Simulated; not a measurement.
# Co3Si: tests of the settings

Aim, for Co3Si: sweep the mixing step, then test the length of the Broyden history.

Program: an electronic-structure code. Level of theory: DFT PBE, scalar-relativistic, plane waves, PAW. These are calculated values, not measurements.

4 further runs of the same task are left out: 3 that didn't finish, 1 set aside as unsound or not needed. Runs told in other sessions of the task aren't counted.

### Step 1. Starting point

Symmetry: P6_3/mmc, No. 194, hexagonal system. The conventional cell has a = 4.976 Å, b = 4.976 Å, c = 3.973 Å, α = 90.00°, β = 90.00°, γ = 120.00°. Co (site symmetry mm2) has 4 Si at 2.45 to 2.49 Å and 8 Co at 2.46 to 2.50 Å in its first shell of neighbours. Si (site symmetry -6m2) is surrounded by 12 Co at 2.45 to 2.49 Å.

Coordinates:

```cif
data_structure
_symmetry_space_group_name_H-M 'P6_3/mmc'
_symmetry_Int_Tables_number 194
_cell_length_a 4.9765
_cell_length_b 4.9765
_cell_length_c 3.9728
_cell_angle_alpha 90.000
_cell_angle_beta 90.000
_cell_angle_gamma 120.000
_cell_volume 85.21
loop_
_atom_site_label
_atom_site_type_symbol
_atom_site_symmetry_multiplicity
_atom_site_Wyckoff_symbol
_atom_site_fract_x
_atom_site_fract_y
_atom_site_fract_z
_atom_site_occupancy
Co1 Co 6 h 0.16747 0.33494 0.75000 1
Si1 Si 2 c 0.66667 0.33333 0.75000 1
```

The structure comes from the Materials Project (structure only); it is used as listed.

### Step 2. The base input

Contents of input.yaml:

```yaml
crystal:
  lattice:
    - [4.976470242, 0.0, 0.0]
    - [-2.488235121, 4.3097496507, 0.0]
    - [0.0, 0.0, 3.972794]
  atoms:
    - { symbol: Co, position: [0.167472, 0.334944, 0.75], spin: 1.14 }
    - { symbol: Co, position: [0.665056, 0.832528, 0.75], spin: 1.14 }
    - { symbol: Co, position: [0.167472, 0.832528, 0.75], spin: 1.14 }
    - { symbol: Co, position: [0.832528, 0.665056, 0.25], spin: 1.14 }
    - { symbol: Co, position: [0.334944, 0.167472, 0.25], spin: 1.14 }
    - { symbol: Co, position: [0.832528, 0.167472, 0.25], spin: 1.14 }
    - { symbol: Si, position: [0.66666667, 0.33333333, 0.75] }
    - { symbol: Si, position: [0.33333333, 0.66666667, 0.25] }
basis:
  ecutwfc: 420
kpoints:
  mp_grid: { grid: [12, 12, 10] }
hamiltonian:
  xc: pbe
scf:
  occupations: { method: gaussian, width: 0.1 }
output:
  forces: true
  stress: true
  eigenvalues: true
  populations: true
  write_density: true
  write_potential: true
  elf: true
  volumetric_format: npy
magnetization:
  spin_polarized: true
```


### Step 3. Mixing step set to 0.2

Contents of input.yaml:

```yaml
crystal:
  lattice:
    - [4.976470242, 0.0, 0.0]
    - [-2.488235121, 4.3097496507, 0.0]
    - [0.0, 0.0, 3.972794]
  atoms:
    - { symbol: Co, position: [0.167472, 0.334944, 0.75], spin: 1.12 }
    - { symbol: Co, position: [0.665056, 0.832528, 0.75], spin: 1.12 }
    - { symbol: Co, position: [0.167472, 0.832528, 0.75], spin: 1.12 }
    - { symbol: Co, position: [0.832528, 0.665056, 0.25], spin: 1.12 }
    - { symbol: Co, position: [0.334944, 0.167472, 0.25], spin: 1.12 }
    - { symbol: Co, position: [0.832528, 0.167472, 0.25], spin: 1.12 }
    - { symbol: Si, position: [0.6666666667, 0.3333333333, 0.75] }
    - { symbol: Si, position: [0.3333333333, 0.6666666667, 0.25] }
basis:
  ecutwfc: 420
kpoints:
  mp_grid: { grid: [12, 12, 10] }
hamiltonian:
  xc: pbe
scf:
  occupations: { method: gaussian, width: 0.1 }
  mixing: { beta: 0.2 }
  max_iter: 120
  lower_state_search: "off"
  initial_density: { chi_scale: 0, normalization: atom }
output:
  forces: true
  stress: true
  eigenvalues: true
  populations: true
magnetization:
  spin_polarized: true
```

Command:

```
$ dft run input.yaml --threads 2 --pin off --max-ram 5120MiB --backend cpu --events-out ev --progress --plain --runs-dir out
```

The program printed:

```text
Warning: RAYON_NUM_THREADS=2 ignored (pool sized by the plan → 2); use --threads N
Engine: dft, x86_64-unknown-linux-gnu
Pseudopotentials: kind: paw
Pseudopotential: Co, paw, valence charge 17, recommended cutoff 420 eV (normal), Co.paw
Pseudopotential: Si, paw, valence charge 4, recommended cutoff 420 eV (normal), Si.paw
Functional definition: PBE
  parameter kappa = 0.804
  parameter beta = 0.06672455060314922
  exchange = pbe_x(kappa = kappa, mu = beta*pi^2/3)
  correlation = pbe_c(beta = beta)
Crystal: 8 atoms, lattice volume = 85.206 Å³
Basis set: ecut = 420 eV, 1675 PW (Γ), exchange–correlation on 72×72×54 points (8 copies of the dense FFT grid, shifted against one another)
Bands: 71, of which v1, the nominal top of the filled ones, is band 55 counted from 1 (54 counted from 0)
Symmetry: 24 space group operations
Space group: P63/mmc (ITA 194), of the structure as read, at distance tolerance 4.4e-5 Å
Magnetic group: BNS 194.263 (UNI 1493), of the structure as read, at distance tolerance 4.4e-5 Å
k-points: 114 of 1440
Non-local potential: Co, projectors of the file, l = 0: 3, l = 1: 2, l = 2: 3, l = 3: 1
Non-local potential: Si, projectors of the file, l = 0: 2, l = 1: 2, l = 2: 2
PAW form: soft (Blöchl's): semilocal exchange-correlation on the pseudo side does not see the compensation charge
PAW one-centre angular grid: Co, 590 points (default); XC on 64 Gauss nodes
PAW one-centre angular grid: Si, 110 points (default); XC on 64 Gauss nodes
Initial density: superposition of atomic densities (neutral atoms: chi_scale 0, normalization atom)
Starting moments: Σ|m| = 6.72 μB on 6 of 8 sites
Initial wavefunctions: pseudopotential atomic-orbital guess
Functional: x = pbe(κ = 0.804, μ = 0.2195149727645171), c = pbe(β = 0.06672455060314922)
iter 1 solved again at ethr=1.73e-3 eV; its pass at ethr=3.10e-3 eV (dr2=1.90e0 eV) is discarded
SCF iter   1: F=—  HF=-32031.120636 eV  |F-HF|=—  |Δ(HF+E_count)|=         —  Δρ=2.21e-2 (↑1.94e-2 ↓2.21e-2)  dr2=1.87e0  dr2_m=1.03e-1  M=5.475 μB ∫|m|=5.868 μB  β_m=0.20  ethr=1.73e-3  ⟨swp⟩=1.3  Hψ=72422  notcnv=0
preconditioner: auto → Kerker (q_TF=auto, 2.847 Å⁻¹)  [metal: Δε(μ)=0.000 eV  Ē_g=7.470 eV  σ=0.100 eV  W_gap=0.00  n_scr=26 (ndim 8)  ℏωp=31.7 eV  f_vac=0.000  D(μ)=14.23/eV (n_scr^D=264)]
spin=Collinear: Kerker preconditioning applied to the charge; magnetization (m = ρ↑ − ρ↓) channel mixes plain (no charge-response kernel on spin).
SCF iter   2: F=—  HF=-32030.987971 eV  |F-HF|=—  |Δ(HF+E_count)|=   1.33e-1  Δρ=1.89e-2 (↑1.61e-2 ↓1.89e-2)  dr2=1.27e0  dr2_m=6.80e-2  M=5.463 μB ∫|m|=5.910 μB  β_m=0.20  ethr=1.70e-3  ⟨swp⟩=2.0  Hψ=19497  notcnv=0
SCF iter   3: F=—  HF=-32030.617630 eV  |F-HF|=—  |Δ(HF+E_count)|=   3.70e-1  Δρ=1.29e-2 (↑9.54e-3 ↓1.29e-2)  dr2=2.16e-1  dr2_m=4.61e-2  M=5.508 μB ∫|m|=5.995 μB  β_m=0.20  ethr=1.15e-3  ⟨swp⟩=2.7  Hψ=27318  notcnv=0
SCF iter   4: F=—  HF=-32030.566613 eV  |F-HF|=—  |Δ(HF+E_count)|=   5.10e-2  Δρ=8.40e-3 (↑8.40e-3 ↓6.21e-3)  dr2=7.00e-3  dr2_m=3.64e-2  M=5.537 μB ∫|m|=6.064 μB  β_m=0.20  ethr=1.96e-4  ⟨swp⟩=2.0  Hψ=27634  notcnv=0  defer=1598
SCF iter   5: F=—  HF=-32030.577698 eV  |F-HF|=—  |Δ(HF+E_count)|=   1.11e-2  Δρ=7.30e-3 (↑7.30e-3 ↓5.13e-3)  dr2=4.43e-3  dr2_m=2.67e-2  M=5.534 μB ∫|m|=6.097 μB  β_m=1.00  ethr=6.37e-6  ⟨swp⟩=2.4  Hψ=23319  notcnv=0  defer=1598
SCF iter   6: F=—  HF=-32030.587203 eV  |F-HF|=—  |Δ(HF+E_count)|=   9.51e-3  Δρ=2.63e-3 (↑1.81e-3 ↓2.63e-3)  dr2=9.99e-4  dr2_m=3.32e-3  M=5.497 μB ∫|m|=6.212 μB  β_m=1.00  ethr=4.03e-6  ⟨swp⟩=2.0  Hψ=28075  notcnv=0  defer=1598
SCF iter   7: F=—  HF=-32030.588741 eV  |F-HF|=—  |Δ(HF+E_count)|=   1.54e-3  Δρ=1.22e-3 (↑8.37e-4 ↓1.22e-3)  dr2=4.08e-4  dr2_m=5.87e-4  M=5.508 μB ∫|m|=6.259 μB  β_m=1.00  ethr=9.08e-7  ⟨swp⟩=2.0  Hψ=24588  notcnv=0  defer=1598
SCF iter   8: F=—  HF=-32030.593289 eV  |F-HF|=—  |Δ(HF+E_count)|=   4.55e-3  Δρ=7.22e-4 (↑3.79e-4 ↓7.22e-4)  dr2=1.07e-4  dr2_m=2.02e-4  M=5.524 μB ∫|m|=6.284 μB  β_m=1.00  ethr=3.71e-7  ⟨swp⟩=2.0  Hψ=27207  notcnv=0  defer=1598
SCF iter   9: F=—  HF=-32030.597323 eV  |F-HF|=—  |Δ(HF+E_count)|=   4.03e-3  Δρ=6.41e-4 (↑3.26e-4 ↓6.41e-4)  dr2=7.95e-5  dr2_m=1.62e-4  M=5.540 μB ∫|m|=6.305 μB  β_m=0.20  ethr=9.69e-8  ⟨swp⟩=2.0  Hψ=27138  notcnv=0  defer=1598
Mixer restart at iter 9: flushing history
spin-set hold released at iteration 9 (site moments contracting): the magnetisation degrees of freedom join the quasi-Newton model from the next iteration; the mixer history was flushed
SCF iter  10: F=—  HF=-32030.601293 eV  |F-HF|=—  |Δ(HF+E_count)|=   3.97e-3  Δρ=8.89e-4 (↑5.40e-4 ↓8.89e-4)  dr2=9.16e-5  dr2_m=3.76e-4  M=5.553 μB ∫|m|=6.321 μB  β_m=0.55  ethr=7.23e-8  ⟨swp⟩=2.1  Hψ=26483  notcnv=0  defer=1598
SCF iter  11: F=—  HF=-32030.609510 eV  |F-HF|=—  |Δ(HF+E_count)|=   8.22e-3  Δρ=1.65e-3 (↑1.65e-3 ↓9.94e-4)  dr2=2.62e-4  dr2_m=1.32e-3  M=5.630 μB ∫|m|=6.414 μB  β_m=0.80  ethr=7.23e-8  ⟨swp⟩=2.6  Hψ=28830  notcnv=0  defer=1598
SCF iter  12: F=—  HF=-32030.609992 eV  |F-HF|=—  |Δ(HF+E_count)|=   4.82e-4  Δρ=1.67e-3 (↑2.75e-4 ↓1.67e-3)  dr2=1.09e-3  dr2_m=6.69e-4  M=5.663 μB ∫|m|=6.454 μB  β_m=0.90  ethr=7.23e-8  ⟨swp⟩=2.4  Hψ=27877  notcnv=0  defer=1598
SCF iter  13: F=—  HF=-32030.609988 eV  |F-HF|=—  |Δ(HF+E_count)|=   3.91e-6  Δρ=1.33e-4 (↑1.33e-4 ↓1.15e-4)  dr2=1.84e-6  dr2_m=1.00e-5  M=5.715 μB ∫|m|=6.521 μB  β_m=0.95  ethr=7.23e-8  ⟨swp⟩=2.5  Hψ=28843  notcnv=0  defer=1598
SCF iter  14: F=—  HF=-32030.609990 eV  |F-HF|=—  |Δ(HF+E_count)|=   2.44e-6  Δρ=1.54e-4 (↑1.21e-4 ↓1.54e-4)  dr2=3.37e-5  dr2_m=1.66e-6  M=5.720 μB ∫|m|=6.527 μB  β_m=0.95  ethr=1.68e-9  ⟨swp⟩=2.6  Hψ=28208  notcnv=0  defer=1598
SCF iter  15: F=—  HF=-32030.609986 eV  |F-HF|=—  |Δ(HF+E_count)|=   4.64e-6  Δρ=2.56e-5 (↑1.75e-5 ↓2.56e-5)  dr2=2.00e-7  dr2_m=9.68e-8  M=5.719 μB ∫|m|=6.526 μB  β_m=0.89  ethr=1.68e-9  ⟨swp⟩=2.2  Hψ=27498  notcnv=0  defer=1598
SCF iter  16: F=—  HF=-32030.609986 eV  |F-HF|=—  |Δ(HF+E_count)|=   9.81e-8  Δρ=2.21e-5 (↑1.76e-5 ↓2.21e-5)  dr2=6.55e-7  dr2_m=3.43e-8  M=5.719 μB ∫|m|=6.526 μB  β_m=0.94  ethr=9.09e-11  ⟨swp⟩=9.0  Hψ=72437  notcnv=0
SCF iter  17: F=-32030.609986 eV  HF=-32030.609986 eV  |F-HF|=2.09e-8  |Δ(HF+E_count)|=   4.47e-8  Δρ=4.97e-6 (↑1.86e-6 ↓4.97e-6)  dr2=9.68e-9  dr2_m=4.09e-9  M=5.719 μB ∫|m|=6.526 μB  ethr=9.09e-11  ⟨swp⟩=2.4  Hψ=48470  notcnv=0
SCF 1 converged in 17 iterations: F = -32030.609986 eV  dr2 = 9.68e-9
SCF converged after 17 iterations
Magnetization: 5.7194 μB (57.8597 up, 52.1403 down)
Absolute magnetization: 6.5269 μB (∫|ρ↑−ρ↓|, with the PAW one-centre terms)
Spin contamination: 0.0753 ħ² per cell (⟨S²⟩ above its minimum at these occupations)
Per-site moments (μB) at R_I (Å): [(1.015963878861751, 1.0095425152633817), (1.0159638788617507, 1.0095425152633815), (1.0159638788617513, 1.0095425152633817), (1.0159638788617518, 1.0095425152633815), (1.0159638788617509, 1.0095425152633817), (1.0159638788617524, 1.0095425152633817), (-0.06756998113542013, 1.0095425152633815), (-0.06756998113542027, 1.0095425152633815)]
Free energy (F): -32030.609986 eV
Harris-Foulkes:  -32030.609986 eV  (|F-HF|=2.09e-8)
Internal energy: -32030.543137 eV  (E = F + TS)
E sigma→0 (E₀):  -32030.576561 eV
Entropy (-TS):   -0.066849 eV (-8.356 meV/atom)
Fermi energy:    18.068501 eV
--- Per-component energies (eV) ---
  E_band       = -1427.668195
  E_kinetic    = 2822.739303
  E_local      = -19210.338970  (includes V_loc(G=0)·N_el)
  E_nonlocal   = 2780.643498
  E_hartree    = 8230.541251
  E_xc         = -1071.347953
  E_vxc        = -1334.323311  (∫ρ·V_xc dr)
  E_paw        = -10121.963082  (= ΣΔE_a)
  E_vpaw       = -2947.459672  (= ΣTr[D̂ρ^β])
  E_aug_tail   = 0.000481  (compensation charges beyond the density's cutoff)
  E_ewald      = -15460.817665
  E_smearing   = -0.066849  (= −TS)
  E_closure    = -0.000000  (closes the sum)
  Σ components = -32030.609986   (vs F -32030.609986, Δ=0.00e0)
--- Forces (eV/Å), atoms counted from 1 ---
  atom   1  Co     0.00000000     0.14335095    -0.00000000
  atom   2  Co    -0.12414557    -0.07167548     0.00000000
  atom   3  Co     0.12414557    -0.07167548     0.00000000
  atom   4  Co    -0.00000000    -0.14335095     0.00000000
  atom   5  Co     0.12414557     0.07167548    -0.00000000
  atom   6  Co    -0.12414557     0.07167548    -0.00000000
  atom   7  Si     0.00000000     0.00000000    -0.00000000
  atom   8  Si    -0.00000000    -0.00000000     0.00000000
  max |Σ_I F_I| component: 9.14e-17 eV/Å
--- Stress (GPa, compression-positive) ---
        0.672323      -0.000000       0.000000
       -0.000000       0.672323       0.000000
        0.000000       0.000000       1.133806
  P = ⅓ Tr σ = 0.8262 GPa (8.262 kbar)
--- Band table (eV; the first three rows and the last of 228) ---
  k-point 0 ↑: bands = ["-77.4577", "-77.4188", "-77.4188", "-77.4137", "-77.3973", "-77.3973", "-40.9158", "-40.8541", "-40.8269", "-40.8269", "-40.7957", "-40.7199", "-40.7199", "-40.7162", "-40.7162", "-40.7078", "-40.7078", "-40.6701", "-40.6363", "-40.5930", "-40.5930", "-40.5725", "-40.5725", "-40.5455", "6.0892", "9.8010", "12.9385", "13.2104", "13.2104", "13.2550", "13.2550", "13.5095", "13.5723", "14.0606", "14.0606", "14.3912", "14.3912", "14.7400", "15.4352", "15.5104", "15.7037", "15.7037", "15.7169", "15.8768", "15.8768", "16.6976", "16.6976", "16.8143", "16.8143", "17.0073", "17.0073", "17.0147", "17.0147", "17.3648", "17.8401", "17.9310", "18.0141", "18.3347", "18.5515", "18.5515", "19.5064", "19.5064", "21.2077", "22.4108", "24.5364", "24.5364", "25.6970", "25.6970", "25.8214", "26.8204", "26.8204"]
  k-point 1 ↑: bands = ["-77.4566", "-77.4183", "-77.4183", "-77.4147", "-77.3978", "-77.3978", "-40.9120", "-40.8540", "-40.8298", "-40.8298", "-40.7950", "-40.7370", "-40.7370", "-40.7137", "-40.7137", "-40.6905", "-40.6905", "-40.6748", "-40.6340", "-40.5929", "-40.5929", "-40.5726", "-40.5726", "-40.5477", "6.1805", "9.7538", "12.9557", "13.2630", "13.2630", "13.2687", "13.2687", "13.3530", "13.5065", "14.0998", "14.0998", "14.3890", "14.3890", "14.7007", "15.5543", "15.5577", "15.6869", "15.7851", "15.7851", "15.8424", "15.8424", "16.6858", "16.6858", "16.7384", "16.7384", "17.0040", "17.0040", "17.0488", "17.0488", "17.2783", "17.7971", "17.9029", "18.0109", "18.3110", "18.4675", "18.4675", "19.4434", "19.4434", "21.6784", "22.0731", "24.3057", "24.3057", "25.2170", "25.2170", "26.2397", "26.4005", "26.9962"]
  k-point 2 ↑: bands = ["-77.4535", "-77.4179", "-77.4167", "-77.4167", "-77.3993", "-77.3993", "-40.9016", "-40.8540", "-40.8352", "-40.8352", "-40.7924", "-40.7628", "-40.7628", "-40.6987", "-40.6987", "-40.6884", "-40.6743", "-40.6743", "-40.6276", "-40.5923", "-40.5923", "-40.5731", "-40.5731", "-40.5541", "6.4499", "9.5929", "12.7801", "13.0046", "13.2911", "13.2911", "13.4161", "13.4161", "13.5690", "14.2120", "14.2120", "14.4021", "14.4021", "14.6901", "15.2846", "15.6972", "15.7507", "15.7507", "16.0079", "16.0079", "16.1863", "16.6022", "16.6022", "16.6371", "16.6371", "17.0179", "17.0179", "17.0251", "17.0564", "17.0564", "17.6044", "17.8959", "18.0014", "18.2406", "18.2406", "18.2410", "19.2443", "19.2443", "21.5071", "22.7412", "23.8267", "23.8267", "24.4072", "24.4072", "25.1998", "27.4826", "27.4826"]
  k-point 113 ↓: bands = ["-76.2039", "-76.2039", "-76.2017", "-76.2017", "-76.1885", "-76.1885", "-39.6295", "-39.6295", "-39.6146", "-39.6146", "-39.5936", "-39.5936", "-39.5180", "-39.5180", "-39.5141", "-39.5141", "-39.4705", "-39.4705", "-39.4598", "-39.4598", "-39.4311", "-39.4311", "-39.4138", "-39.4138", "9.0756", "9.0756", "11.2943", "11.2943", "12.5294", "12.5294", "14.5982", "14.5982", "14.6822", "14.6822", "15.5776", "15.5776", "15.6916", "15.6916", "15.9318", "15.9318", "16.5254", "16.5254", "16.7293", "16.7293", "16.8572", "16.8572", "17.3370", "17.3370", "17.5534", "17.5534", "17.9873", "17.9873", "18.1062", "18.1062", "18.4312", "18.4312", "18.7549", "18.7549", "18.8141", "18.8141", "21.2643", "21.2643", "23.0446", "23.0446", "23.6523", "23.6523", "27.0967", "27.0967", "27.4642", "27.4642", "29.3753"]
--- Löwdin populations: 8 sites ---
  site symbol       q [e]    m [muB]
     0     Co     16.6406     1.0202
     1     Co     16.6406     1.0202
     2     Co     16.6406     1.0202
     3     Co     16.6406     1.0202
     4     Co     16.6406     1.0202
     5     Co     16.6406     1.0202
     6     Si      4.4479    -0.1279
     7     Si      4.4479    -0.1279
  spilling = 0.011460 (of n_electrons = 110.000000)
```

Run time: 4 min. Hardware: 2 threads of AMD EPYC (Zen 3), shared host; peak memory 1.1 GiB.

Read-out: -4003.8221 eV/atom at zero smearing, pressure 0.83 GPa, largest force 0.143 eV/Å and no gap on the mesh. Site moments in spheres: Co +1.02 (×6), Si -0.07 (×2) μB; cell moment 5.72 μB.

[end of part 1 of 4]
